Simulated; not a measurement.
# InAs (100): surface energy and levels, part 2 of 3

The task, for InAs: compute energy, relaxation and work function or band edges of the (100) face.

DFT PBEsol, scalar-relativistic, plane waves, PAW. The steps go on from the part before.

## Step 5: The slab as cut, atoms at the bulk's places

The cell repeats along c, and a dipole correction in the vacuum removes the field between the copies.

input.yaml

```yaml
crystal:
  lattice:
    - [4.2945604711, 0.0, 0.0]
    - [0.0, 7.0577134922, 0.0]
    - [0.0, 0.0, 23.6781297541]
  atoms:
    - { symbol: In, position: [0.0, 0.9994498532, 0.3167479897] }
    - { symbol: As, position: [0.0, 0.6250501468, 0.3167479897] }
    - { symbol: In, position: [0.5, 0.4994498532, 0.3691057069] }
    - { symbol: As, position: [0.5, 0.1250501468, 0.3691057069] }
    - { symbol: In, position: [0.5, 0.9994498532, 0.4738211414] }
    - { symbol: As, position: [0.5, 0.6250501468, 0.4738211414] }
    - { symbol: In, position: [0.0, 0.4994498532, 0.5261788586] }
    - { symbol: As, position: [0.0, 0.1250501468, 0.5261788586] }
    - { symbol: In, position: [0.0, 0.9994498532, 0.6308942931] }
    - { symbol: As, position: [0.0, 0.6250501468, 0.6308942931] }
    - { symbol: In, position: [0.5, 0.4994498532, 0.6832520103] }
    - { symbol: As, position: [0.5, 0.1250501468, 0.6832520103] }
basis:
  ecutwfc: 420
kpoints:
  mp_grid: { grid: [8, 5, 1] }
hamiltonian:
  xc: pbesol
scf:
  occupations: { method: gaussian, width: 0.1 }
output:
  forces: true
  stress: true
  eigenvalues: true
  write_density: true
  write_potential: true
  elf: true
  volumetric_format: npy
efield:
  axis: 3
  dipole_correction: true
  ramp_width: 0.04
```

Command:

```console
$ dft run input.yaml --threads 1 --pin off --max-ram 2560MiB --backend cpu --events-out ev --progress --plain --runs-dir out
```

Standard output:

```text
Warning: RAYON_NUM_THREADS=1 ignored (pool sized by the plan → 1); use --threads N
Engine: dft, x86_64-unknown-linux-gnu
Pseudopotentials: kind: paw
Pseudopotential: In, paw, valence charge 13, recommended cutoff 420 eV (normal), In.paw
Pseudopotential: As, paw, valence charge 15, recommended cutoff 420 eV (normal), As.paw
Functional definition: PBEsol
  exchange = pbesol_x
  correlation = pbesol_c
Crystal: 12 atoms, lattice volume = 717.679 Å³
Basis set: ecut = 420 eV, 14015 PW (Γ), exchange–correlation on 60×96×320 points (8 copies of the dense FFT grid, shifted against one another)
Bands: 101, of which v1, the nominal top of the filled ones, is band 84 counted from 1 (83 counted from 0)
Symmetry: 2 space group operations
k-points: 15 of 40 (time reversal used)
Non-local potential: In, projectors of the file, l = 0: 2, l = 1: 2, l = 2: 2, l = 3: 2
Non-local potential: As, projectors of the file, l = 0: 2, l = 1: 2, l = 2: 3, l = 3: 1
PAW form: soft (Blöchl's): semilocal exchange-correlation on the pseudo side does not see the compensation charge
PAW frozen core: In, regenerated for the run's functional, and the local potential with it (the file was generated under x = pbe(κ = 0.804, μ = 0.2195149727645171), c = pbe(β = 0.06672455060314922))
PAW frozen core: As, regenerated for the run's functional, and the local potential with it (the file was generated under x = pbe(κ = 0.804, μ = 0.2195149727645171), c = pbe(β = 0.06672455060314922))
PAW one-centre angular grid: In, 590 points (default); XC on 64 Gauss nodes
PAW one-centre angular grid: As, 590 points (default); XC on 64 Gauss nodes
Initial density: superposition of atomic densities (neutral atoms: chi_scale 0, normalization atom), corrected by the library's trained network
Initial wavefunctions: pseudopotential atomic-orbital guess
Functional: x = pbesol(κ = 0.804, μ = 0.12345679012345678), c = pbesol(β = 0.046)
SCF iter   1: F=—  HF=-62029.824373 eV  |F-HF|=—  |Δ(HF+E_count)|=         —  Δρ=2.83e-3  dr2=1.00e-1  ethr=1.77e-3  p=0.000 e·Å  D=8.03e-14 V/Å  ΔV_dip=-0.00 eV  dr2_dipole=7.21e-9  V_vac-E_F(+/−)=4.42/4.42 eV  ⟨swp⟩=6.7  Hψ=6357  notcnv=0  defer=12
efield: sawtooth ramp at fractional position 0.9800 (placed from the atoms, in the widest stretch of the axis that holds none; the zero of the levels goes with the place), width 0.0400; the density the first Hamiltonian is built on has a dipole p = 0.000 e·Å; the dipole correction subtracts the counter field D = 8.03e-14 V/Å, which shifts the + side's vacuum level by -0.00 eV against the − side's; the planar-averaged density in the ramp window peaks in size at 1.4e-5 e/Å³
preconditioner: auto → LDOS  [insulator: Δε(μ)=0.134 eV  Ē_g=13.315 eV  σ=0.100 eV  W_gap=0.65  n_scr=122 (ndim 8)  ℏωp=14.4 eV  f_vac=0.509  D(μ)=0.45/eV (n_scr^D=2)  ε∞_Penn≈2.2  β→1.0]
SCF iter   2: F=—  HF=-62029.816684 eV  |F-HF|=—  |Δ(HF+E_count)|=   7.69e-3  Δρ=2.06e-3  dr2=5.21e-2  ethr=5.95e-5  p=-0.000 e·Å  D=-1.47e-6 V/Å  ΔV_dip=0.00 eV  dr2_dipole=1.39e-8  V_vac-E_F(+/−)=4.46/4.46 eV  ⟨swp⟩=2.1  Hψ=3121  notcnv=0  defer=150
SCF iter   3: F=—  HF=-62029.797647 eV  |F-HF|=—  |Δ(HF+E_count)|=   1.90e-2  Δρ=3.58e-4  dr2=2.59e-3  ethr=3.10e-5  p=0.000 e·Å  D=2.23e-6 V/Å  ΔV_dip=-0.00 eV  dr2_dipole=7.46e-12  V_vac-E_F(+/−)=4.45/4.45 eV  ⟨swp⟩=2.0  Hψ=2645  notcnv=0  defer=150
SCF iter   4: F=—  HF=-62029.796973 eV  |F-HF|=—  |Δ(HF+E_count)|=   6.74e-4  Δρ=1.13e-4  dr2=2.16e-4  ethr=1.54e-6  p=0.000 e·Å  D=1.17e-6 V/Å  ΔV_dip=-0.00 eV  dr2_dipole=1.13e-9  V_vac-E_F(+/−)=4.44/4.44 eV  ⟨swp⟩=2.0  Hψ=2626  notcnv=0  defer=150
SCF iter   5: F=—  HF=-62029.796974 eV  |F-HF|=—  |Δ(HF+E_count)|=   1.32e-6  Δρ=3.62e-5  dr2=1.93e-5  ethr=1.28e-7  p=0.000 e·Å  D=1.92e-6 V/Å  ΔV_dip=-0.00 eV  dr2_dipole=5.62e-10  V_vac-E_F(+/−)=4.44/4.44 eV  ⟨swp⟩=2.0  Hψ=2176  notcnv=0  defer=150
SCF iter   6: F=—  HF=-62029.797037 eV  |F-HF|=—  |Δ(HF+E_count)|=   6.26e-5  Δρ=1.19e-5  dr2=1.28e-6  ethr=1.15e-8  p=0.000 e·Å  D=1.08e-6 V/Å  ΔV_dip=-0.00 eV  dr2_dipole=3.21e-10  V_vac-E_F(+/−)=4.44/4.44 eV  ⟨swp⟩=2.0  Hψ=2734  notcnv=0  defer=145
SCF iter   7: F=—  HF=-62029.797039 eV  |F-HF|=—  |Δ(HF+E_count)|=   2.05e-6  Δρ=4.96e-6  dr2=2.81e-7  ethr=7.59e-10  p=0.000 e·Å  D=7.99e-7 V/Å  ΔV_dip=-0.00 eV  dr2_dipole=2.03e-10  V_vac-E_F(+/−)=4.44/4.44 eV  ⟨swp⟩=2.0  Hψ=2176  notcnv=0  defer=145
SCF iter   8: F=-62029.797039 eV  HF=-62029.797039 eV  |F-HF|=4.34e-8  |Δ(HF+E_count)|=   3.76e-7  Δρ=1.34e-6  dr2=2.16e-8  ethr=5.95e-11  p=0.000 e·Å  D=3.42e-7 V/Å  ΔV_dip=-0.00 eV  dr2_dipole=3.47e-11  V_vac-E_F(+/−)=4.44/4.44 eV  ⟨swp⟩=17.2  Hψ=11700  notcnv=0
SCF 1 converged in 8 iterations: F = -62029.797039 eV  dr2 = 2.16e-8
WARN: The output density's exchange-correlation potential varies sharply where the density is thin. Do not read a vacuum level from v_tot or v_xc, or from such a field of the output density. On a cell that repeats whose density bears no net charge and no dipole along the vacuum's axis use v_es (v_loc + v_h of the components); under efield.dipole_correction with no amplitude use v_es + v_field, which holds any external_charges[].barrier, or the levels of the report's work_function block, which leave it out; under a non-zero efield.amplitude the vacuum is tilted and has no level; on a cell that repeats and bears such a dipole with no correction it is tilted too, and efield.dipole_correction with no amplitude gives each side of its ramp a level where efield: is served; in a cell that repeats whose density bears a net charge (total_charge, or a fill off its count) it is curved and has none; of a slab under crystal.periodic whose density bears no net charge use v_es, which has a level on each side, short of where the two are joined; of another it falls or rises all the way out and has none; of a slab beside external_charges read slab_vacuum_level instead, which it has where they leave it neutral. The grid or the basis barely resolves most such structure, and the values can differ between equally converged runs; as a rule a tighter scf.convergence.dr2_threshold does not remove it. Where the density itself ripples (under the LDA too) a higher basis.ecutwfc lessens it. The files hold the spikes' plane waves up to the density's cutoff. Files: v_tot_of_output_density and the like, and their columns of v_z.tsv (output.write_potential); v_xc_of_output_density and the like, and their columns of v_comp_z.tsv (output.write_potential_components). Measured: with its Gaussian average of σ = 0.25 Å subtracted twice, the exchange-correlation potential is over 0.1 eV at 110 of the grid points where the equally averaged density (valence and model cores) is under 1e-3 e/Å³, and 0.426 eV at the most among them, at an averaged density of 2.2e-8 e/Å³. The input density's (outcome.potential() and, of a run that writes arrays, v_tot and v_xc) is over 0.1 eV, so measured, at 5 points of its own thin density, 0.167 eV at the most. See output.write_potential in the manual, Limitations
SCF converged after 8 iterations
Free energy (F): -62029.797039 eV
Harris-Foulkes:  -62029.797039 eV  (|F-HF|=4.34e-8)
Internal energy: -62029.794725 eV  (E = F + TS)
E sigma→0 (E₀):  -62029.795882 eV
Entropy (-TS):   -0.002315 eV (-0.193 meV/atom)
Fermi energy:    1.233675 eV
Dipole field:    D = -0.000004 V/Å  (p = -0.000015 e·Å, saw-weighted, corrected)
Work function:   Φ+ = 4.4405 eV   Φ− = 4.4404 eV
Levels:          The Fermi level and band energies are counted from a zero that moves with the ramp; work functions are not
--- Per-component energies (eV) ---
  E_band       = -2993.657502
  E_kinetic    = 2073.756180
  E_local      = -117840.986093  (includes V_loc(G=0)·N_el)
  E_nonlocal   = -1800.171268
  E_hartree    = 58035.718431
  E_xc         = -1747.930394
  E_vxc        = -1067.920273  (∫ρ·V_xc dr)
  E_paw        = -35261.824889  (= ΣΔE_a)
  E_vpaw       = -429.747530  (= ΣTr[D̂ρ^β])
  E_aug_tail   = 0.000203  (compensation charges beyond the density's cutoff)
  E_efield     = 0.000000  (sawtooth field / dipole correction)
  E_vefield    = 0.000000  (∫n·V_field dr)
  E_ewald      = 34504.429118
  E_core_change = 7.213987  (= ΣΔE_core)
  E_smearing   = -0.002315  (= −TS)
  E_closure    = -0.000000  (closes the sum)
  Σ components = -62029.797039   (vs F -62029.797039, Δ=0.00e0)
--- Forces (eV/Å), atoms counted from 1 ---
  atom   1  In     0.00000000    -0.86379657     0.94727540
  atom   2  As     0.00000000    -0.03362704    -0.46818441
  atom   3  In     0.00000000     0.55876719    -0.25525930
  atom   4  As     0.00000000     0.47125252    -0.64352361
  atom   5  In     0.00000000    -0.15212687     0.26045844
  atom   6  As     0.00000000     0.01952943     0.33621215
  atom   7  In     0.00000000    -0.15211792    -0.26045886
  atom   8  As     0.00000000     0.01950459    -0.33620544
  atom   9  In     0.00000000     0.55876470     0.25525302
  atom  10  As     0.00000000     0.47126113     0.64352026
  atom  11  In     0.00000000    -0.86379238    -0.94727250
  atom  12  As     0.00000000    -0.03363875     0.46818535
  max |Σ_I F_I| component: 2.00e-5 eV/Å
--- Stress (GPa, compression-positive) ---
       -0.104989       0.000000       0.000000
        0.000000      -0.958095       0.000002
        0.000000       0.000002       0.150406
  P = ⅓ Tr σ = -0.3042 GPa (-3.042 kbar)
--- Band table (eV; the first three rows and the last of 15) ---
  k-point 0: bands = ["-34.2126", "-34.2126", "-34.2110", "-34.2110", "-34.1926", "-34.1926", "-34.1807", "-34.1807", "-34.1775", "-34.1775", "-33.9544", "-33.9544", "-33.9512", "-33.9510", "-33.9455", "-33.9455", "-33.9398", "-33.9398", "-33.9392", "-33.9388", "-33.4741", "-33.4741", "-33.4710", "-33.4710", "-33.4211", "-33.4211", "-33.3768", "-33.3768", "-33.3710", "-33.3710", "-13.5716", "-13.5707", "-13.5144", "-13.5143", "-13.5124", "-13.5124", "-13.4170", "-13.4169", "-13.4137", "-13.3805", "-13.3805", "-13.3692", "-13.3158", "-13.2694", "-13.2650", "-13.2485", "-13.1948", "-13.1892", "-13.1863", "-13.1560", "-13.0621", "-13.0524", "-13.0218", "-13.0202", "-12.9627", "-12.9624", "-12.9037", "-12.9027", "-12.8841", "-12.8839", "-10.5506", "-10.0531", "-9.4898", "-9.1365", "-8.6248", "-8.4546", "-4.6543", "-4.4972", "-4.3774", "-3.3620", "-2.3295", "-1.7991", "-1.7663", "-1.0281", "-0.5825", "-0.3969", "-0.2311", "-0.1144", "-0.0467", "0.3197", "0.6770", "0.6962", "0.8591", "1.1569", "1.2925", "1.9189", "2.7720", "2.7826", "2.8555", "3.1937", "3.6766", "3.8091", "4.7438", "4.9377", "5.0768", "5.3383", "5.4102", "5.4816", "5.6096", "5.7400", "5.7414"]
  k-point 1: bands = ["-34.2126", "-34.2126", "-34.2110", "-34.2110", "-34.1926", "-34.1926", "-34.1807", "-34.1807", "-34.1775", "-34.1775", "-33.9544", "-33.9544", "-33.9512", "-33.9510", "-33.9455", "-33.9455", "-33.9398", "-33.9398", "-33.9391", "-33.9389", "-33.4741", "-33.4741", "-33.4710", "-33.4710", "-33.4211", "-33.4211", "-33.3768", "-33.3768", "-33.3710", "-33.3710", "-13.5710", "-13.5702", "-13.5144", "-13.5144", "-13.5121", "-13.5121", "-13.4170", "-13.4169", "-13.4077", "-13.3803", "-13.3803", "-13.3717", "-13.3133", "-13.2758", "-13.2634", "-13.2500", "-13.1937", "-13.1895", "-13.1836", "-13.1590", "-13.0612", "-13.0532", "-13.0226", "-13.0211", "-12.9628", "-12.9626", "-12.9036", "-12.9028", "-12.8842", "-12.8841", "-10.4573", "-9.9879", "-9.4587", "-9.3075", "-8.7440", "-8.5487", "-4.5832", "-4.1684", "-4.1435", "-3.5815", "-2.1995", "-1.9492", "-1.5840", "-0.9365", "-0.8466", "-0.5134", "-0.1997", "-0.0833", "-0.0528", "0.1745", "0.6170", "0.7322", "0.8881", "1.0239", "1.5262", "1.9492", "2.6060", "2.6696", "2.9974", "3.0486", "3.6661", "3.6824", "4.8723", "4.8725", "5.1524", "5.2296", "5.3922", "5.4832", "5.7250", "5.8494", "5.9908"]
  k-point 2: bands = ["-34.2126", "-34.2126", "-34.2110", "-34.2110", "-34.1926", "-34.1926", "-34.1807", "-34.1807", "-34.1775", "-34.1775", "-33.9544", "-33.9544", "-33.9511", "-33.9511", "-33.9455", "-33.9455", "-33.9398", "-33.9398", "-33.9391", "-33.9389", "-33.4741", "-33.4741", "-33.4710", "-33.4710", "-33.4211", "-33.4211", "-33.3768", "-33.3768", "-33.3710", "-33.3710", "-13.5698", "-13.5695", "-13.5144", "-13.5144", "-13.5115", "-13.5115", "-13.4169", "-13.4169", "-13.3935", "-13.3799", "-13.3799", "-13.3798", "-13.3051", "-13.2908", "-13.2592", "-13.2541", "-13.1917", "-13.1904", "-13.1762", "-13.1668", "-13.0586", "-13.0556", "-13.0237", "-13.0229", "-12.9630", "-12.9629", "-12.9034", "-12.9031", "-12.8845", "-12.8845", "-10.1983", "-9.9160", "-9.5724", "-9.4693", "-8.8825", "-8.7556", "-4.3934", "-4.0443", "-3.5363", "-3.2799", "-2.8323", "-2.1095", "-1.1964", "-0.9654", "-0.6875", "-0.4356", "-0.3420", "-0.1901", "-0.0464", "0.0250", "0.4891", "0.5615", "0.7348", "0.8043", "1.6523", "1.8658", "2.5873", "2.8342", "3.1452", "3.1598", "3.7103", "3.8312", "4.4863", "4.4867", "4.8021", "5.1916", "5.2809", "5.6187", "5.8453", "5.9127", "6.1072"]
  k-point 14: bands = ["-34.2124", "-34.2124", "-34.2112", "-34.2112", "-34.1926", "-34.1926", "-34.1805", "-34.1805", "-34.1776", "-34.1776", "-33.9546", "-33.9546", "-33.9507", "-33.9507", "-33.9455", "-33.9455", "-33.9397", "-33.9397", "-33.9391", "-33.9391", "-33.4738", "-33.4738", "-33.4712", "-33.4712", "-33.4210", "-33.4210", "-33.3769", "-33.3769", "-33.3707", "-33.3707", "-13.6237", "-13.6237", "-13.5096", "-13.5096", "-13.4776", "-13.4776", "-13.4116", "-13.4116", "-13.4054", "-13.4054", "-13.3929", "-13.3929", "-13.2985", "-13.2985", "-13.2466", "-13.2466", "-13.1873", "-13.1873", "-13.1697", "-13.1697", "-13.0436", "-13.0436", "-13.0095", "-13.0094", "-12.9795", "-12.9795", "-12.9010", "-12.9009", "-12.8853", "-12.8853", "-9.2851", "-9.2851", "-9.0078", "-9.0078", "-8.3275", "-8.3275", "-4.5940", "-4.5940", "-4.5291", "-4.5291", "-4.1799", "-4.1798", "-1.4754", "-1.4754", "-1.0979", "-1.0979", "-0.9056", "-0.9056", "-0.5364", "-0.5364", "-0.3545", "-0.3545", "0.6276", "0.6276", "1.5114", "1.5114", "2.7940", "2.7940", "3.3296", "3.3296", "4.0591", "4.0591", "4.5814", "4.5814", "5.0485", "5.0485", "5.8366", "5.8366", "6.2110", "6.2110", "6.7485"]
```

Run time: 2.3 min. Hardware: 1 thread of Intel Xeon Platinum 8259CL at 2.50GHz (Skylake/Cascade Lake), shared host; peak memory 1.3 GiB.

This gives work function 4.44 eV; gap on the mesh 0.14 eV, too small against the smearing to count.

Density in a lattice plane of the grid's cell (edges 7.06 and 23.68 Å, at 0.000 of the third edge), which holds In and As.

Values in e/Å³, 12 rows by 6 columns:
```
0.00 0.00 0.00 0.00 0.00 0.00
0.00 0.00 0.00 0.00 0.00 0.00
0.00 0.01 0.00 0.01 0.00 0.00
1.09 0.11 0.03 0.25 0.64 0.16
0.41 0.23 0.07 0.31 0.34 0.10
0.36 2.11 0.25 3.22 0.15 0.03
0.02 0.02 0.01 0.02 0.02 0.01
7.06 0.19 0.03 0.46 6.86 0.33
0.05 0.02 0.01 0.04 0.08 0.04
0.00 0.00 0.00 0.00 0.00 0.00
0.00 0.00 0.00 0.00 0.00 0.00
0.00 0.00 0.00 0.00 0.00 0.00
```
Columns run along the first of these edges and rows up along the second, over one cell in 6 and 12 even steps from the bottom left corner. Atoms in the plane (fractional): In at (1.00, 0.32), As at (0.63, 0.32), In at (0.50, 0.53), As at (0.13, 0.53), In at (1.00, 0.63), As at (0.63, 0.63).

ELF in the same plane.

Ten even steps from '0' (0.00) to '9' (0.79):
```
00000000
00000000
00000000
00000000
00000000
21002421
03117383
22118782
86821311
76821301
12101000
00001210
32006782
03139483
33029964
00003210
00000000
00000000
00000000
00000000
```
Columns run along the first of these edges and rows up along the second, over one cell in 8 and 20 even steps from the bottom left corner. Atoms in the plane (fractional): In at (1.00, 0.32), As at (0.63, 0.32), In at (0.50, 0.53), As at (0.13, 0.53), In at (1.00, 0.63), As at (0.63, 0.63).

Both are smooth fields of the valence electrons: close to the nuclei they are not physical.

Maxima of ELF outside the ion cores: 0.87 beside As, off the lines to its neighbours, 1.3 Å from As; 0.75 on the As–In line, 1.1 Å from As.

## Step 6: Changing settings: xc_grid 4, mp_grid.grid [4, 2, 1]

input.yaml, as its differences from that of step 5:

```diff
@@ -20,4 +20,5 @@
   ecutwfc: 420
+  xc_grid: 4
 kpoints:
-  mp_grid: { grid: [8, 5, 1] }
+  mp_grid: { grid: [4, 2, 1] }
 hamiltonian:
@@ -28,8 +29,4 @@
   forces: true
+  eigenvalues: true
   stress: true
-  eigenvalues: true
-  write_density: true
-  write_potential: true
-  elf: true
-  volumetric_format: npy
 efield:
```

Command:

```console
$ dft run input.yaml --threads 1 --pin off --max-ram 2560MiB --backend cpu --events-out ev --progress --plain --runs-dir out
```

Standard output (excerpt; [...] marks lines left out):

```text
Warning: RAYON_NUM_THREADS=1 ignored (pool sized by the plan → 1); use --threads N
[...]
[... 4 set-up lines as earlier in the session ...]
[...]
Crystal: 12 atoms, lattice volume = 717.679 Å³
[...]
  atom   5  In     0.00000000    -0.16957700     0.24910933
  atom   6  As     0.00000000     0.03551950     0.35868770
  atom   7  In     0.00000000    -0.16956186    -0.24910556
  atom   8  As     0.00000000     0.03548450    -0.35867902
[...]
--- Stress (GPa, compression-positive) ---
        0.112030       0.000000       0.000000
        0.000000      -0.983023       0.000001
        0.000000       0.000001       0.160304
  P = ⅓ Tr σ = -0.2369 GPa (-2.369 kbar)
--- Band table (eV; the first three rows and the last of 6) ---
[...]
```

Wall time 38 s (1 thread of Intel Xeon Platinum 8259CL at 2.50GHz (Skylake/Cascade Lake), shared host); peak memory 1.4 GiB.

| run | ending | energy change | gap (eV) | force (eV/Å) | cycles | time |
| --- | --- | --- | --- | --- | --- | --- |
| step 5 | converged | 0 | 0.14 | 1.28 | 8 | 2.3 min |
| variant | converged | +4.6 meV/atom | 0.13 | 1.21 | 8 | 38 s |

Changing the numerical grids and k-point mesh moves the energy by +4.6 meV/atom, and the largest force goes from 1.28 to 1.21 eV/Å. Of the settings changed, the mesh is the one that moves energies this far. The variant is not converged in its settings.

(Continued in part 3 of 3.)
